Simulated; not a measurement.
**CHGeN+ (quartet): inputs that go wrong**

2 inputs are run for CHGeN+ (quartet) as typed; the log has to tell whether the result can be used and what must change.

The runs use an electronic-structure code, Gaussian basis; the settings change from run to run.

32 further runs of the same task are left out: 2 for a mislabelled method, 16 that didn't finish, 14 set aside as unsound or not needed.

### 1 The geometry

The geometry is a PBE0/def2-TZVP stationary point (not a proven minimum) of the parent state, kept for this charge and spin. No spin-orbit coupling is included. The filled d shell of Ge may be among the frozen orbitals whatever the setting's name suggests; the logs give the count.

4 atoms, charge 1, spin multiplicity 4.

Atoms are counted from 1 here; the program's logs count them from 0.

Bond lengths: Ge1–C2 1.884 Å, Ge1–H4 1.538 Å, C2–N3 1.158 Å. Angles: C2–Ge1–H4 117.5°, Ge1–C2–N3 176.0°.

### 2 Input 1

The input, in.yaml:

```yaml
crystal:
  periodic: [false, false, false]
  atoms:
    - {symbol: Ge, position_ang: [0.000000, -0.035871, 0.645964]}
    - {symbol: C, position_ang: [0.000000, 0.061740, -1.235333]}
    - {symbol: N, position_ang: [0.000000, 0.040290, -2.393320]}
    - {symbol: H, position_ang: [0.000000, 1.289585, 1.425554]}
basis:
  gaussian: {orbitals: STO-3G}
total_charge: 1
magnetization: {spin_polarized: false, initial_magnetization: 3}
correlation: {active_space: {ras: {orbitals: [5, 3, 5], electrons: 10, max_holes: 2, max_particles: 2}, fixed_orbitals: true}}
accuracy: high
output: {forces: true}
```

Launch:

```bash
$ dft run in.yaml --threads 1 --pin off --events-out ev --progress --plain --max-ram 2393MiB
```

Standard output:

```text
Functional definition: HF
  name "HF"
  cite "Fock, Z. Phys. 61, 126 (1930) doi:10.1007/BF01340294"
  parent pbe
  exchange = exact_x
  correlation = 0
430 factors; integrals over basis functions are off by at most 3.3e-9 eV
mean field evaluation 1: about -58304.6063 eV, gradient 3.6e1 eV
mean field evaluation 2: about -58304.6524 eV, gradient 3.6e1 eV
mean field evaluation 4: about -58313.7780 eV, gradient 6.2e0 eV
mean field evaluation 8: about -58315.3876 eV, gradient 9.7e-1 eV
mean field evaluation 16: about -58315.4577 eV, gradient 7.8e-3 eV
mean field evaluation 32: about -58314.1252 eV, gradient 1.6e1 eV
mean field evaluation 64: about -58314.9530 eV, gradient 7.5e0 eV
mean field evaluation 96: about -58307.9272 eV, gradient 8.7e0 eV
mean field evaluation 128: about -58315.4130 eV, gradient 4.1e-1 eV
mean field -58315.45502112 eV, -2143.0534443909 hartree, gradient 2.6e-8 eV, S^2 3.750000; 9 other end points of the search recorded, 0 dependent functions left out
reference -58315.45502112 eV, -2143.0534443909 hartree; 24, 21 occupied and 5, 8 virtual orbitals, 430 factors
Error: 10 electrons in 13 orbitals form no window around the highest filled level of the reference
```

Wall time 4.6 s (1 thread of Intel Xeon at 2.50GHz, shared host).

What is wrong: The run stopped with an error. The electron count of the restricted space is wrong. Fix: count the correlated electrons again.

### 3 Input 2

The input, in.yaml:

```yaml
crystal:
  periodic: [false, false, false]
  atoms:
    - {symbol: Ge, position_ang: [0.000000, -0.035871, 0.645964]}
    - {symbol: C, position_ang: [0.000000, 0.061740, -1.235333]}
    - {symbol: N, position_ang: [0.000000, 0.040290, -2.393320]}
    - {symbol: H, position_ang: [0.000000, 1.289585, 1.425554]}
basis:
  gaussian: {orbitals: STO-3G}
total_charge: 1
magnetization: {spin_polarized: false, initial_magnetization: 3}
correlation: {method: sc_nevpt2, electrons: valence, active_space: {window: {electrons: 5, orbitals: 5}, states: [{multiplicity: 4, irrep: 12, weights: [1]}]}}
```

The command is unchanged.

Standard output:

```text
Functional definition: HF
  name "HF"
  cite "Fock, Z. Phys. 61, 126 (1930) doi:10.1007/BF01340294"
  parent pbe
  exchange = exact_x
  correlation = 0
the irreps are read with x along [0.000, 1.000, 0.000], y along [0.000, 0.000, 1.000] and z along [1.000, 0.000, 0.000] of the geometry given
413 factors; integrals over basis functions are off by at most 4.4e-8 eV
mean field evaluation 1: about -58304.6209 eV, gradient 3.6e1 eV
mean field evaluation 2: about -58304.6582 eV, gradient 3.6e1 eV
mean field evaluation 4: about -58313.7798 eV, gradient 6.2e0 eV
mean field evaluation 8: about -58315.3875 eV, gradient 9.7e-1 eV
mean field evaluation 16: about -58315.4573 eV, gradient 7.8e-3 eV
mean field evaluation 32: about -58315.2754 eV, gradient 4.8e-2 eV
mean field evaluation 64: about -58315.3998 eV, gradient 1.6e0 eV
mean field evaluation 96: about -58308.0341 eV, gradient 6.9e0 eV
mean field evaluation 128: about -58315.4443 eV, gradient 2.3e-1 eV
mean field -58315.45502107 eV, -2143.0534443891 hartree, gradient 6.3e-7 eV, S^2 3.750000; 9 other end points of the search recorded, 0 dependent functions left out
reference -58315.45502107 eV, -2143.0534443891 hartree; 24, 21 occupied and 5, 8 virtual orbitals, 413 factors
Error: the irrep 12 is not accepted for these orbitals, which take A', A'', or 1 to 2
```

Wall time 5.5 s (1 thread of Intel Xeon at 2.50GHz, shared host).

**Diagnosis.** The run stopped with an error. The symmetry label isn't in the molecule's group. Fix: name an irrep that the log lists.

### 4 How the runs ended

| input | level | ended | cause | time |
| --- | --- | --- | --- | --- |
| 1 | CISD/STO-3G | stopped by an error | the electron count of the restricted space is wrong | 4.6 s |
| 2 | NEVPT2(5,5)/STO-3G | stopped by an error | the symmetry label isn't in the molecule's group | 5.5 s |

2 stopped by an error.
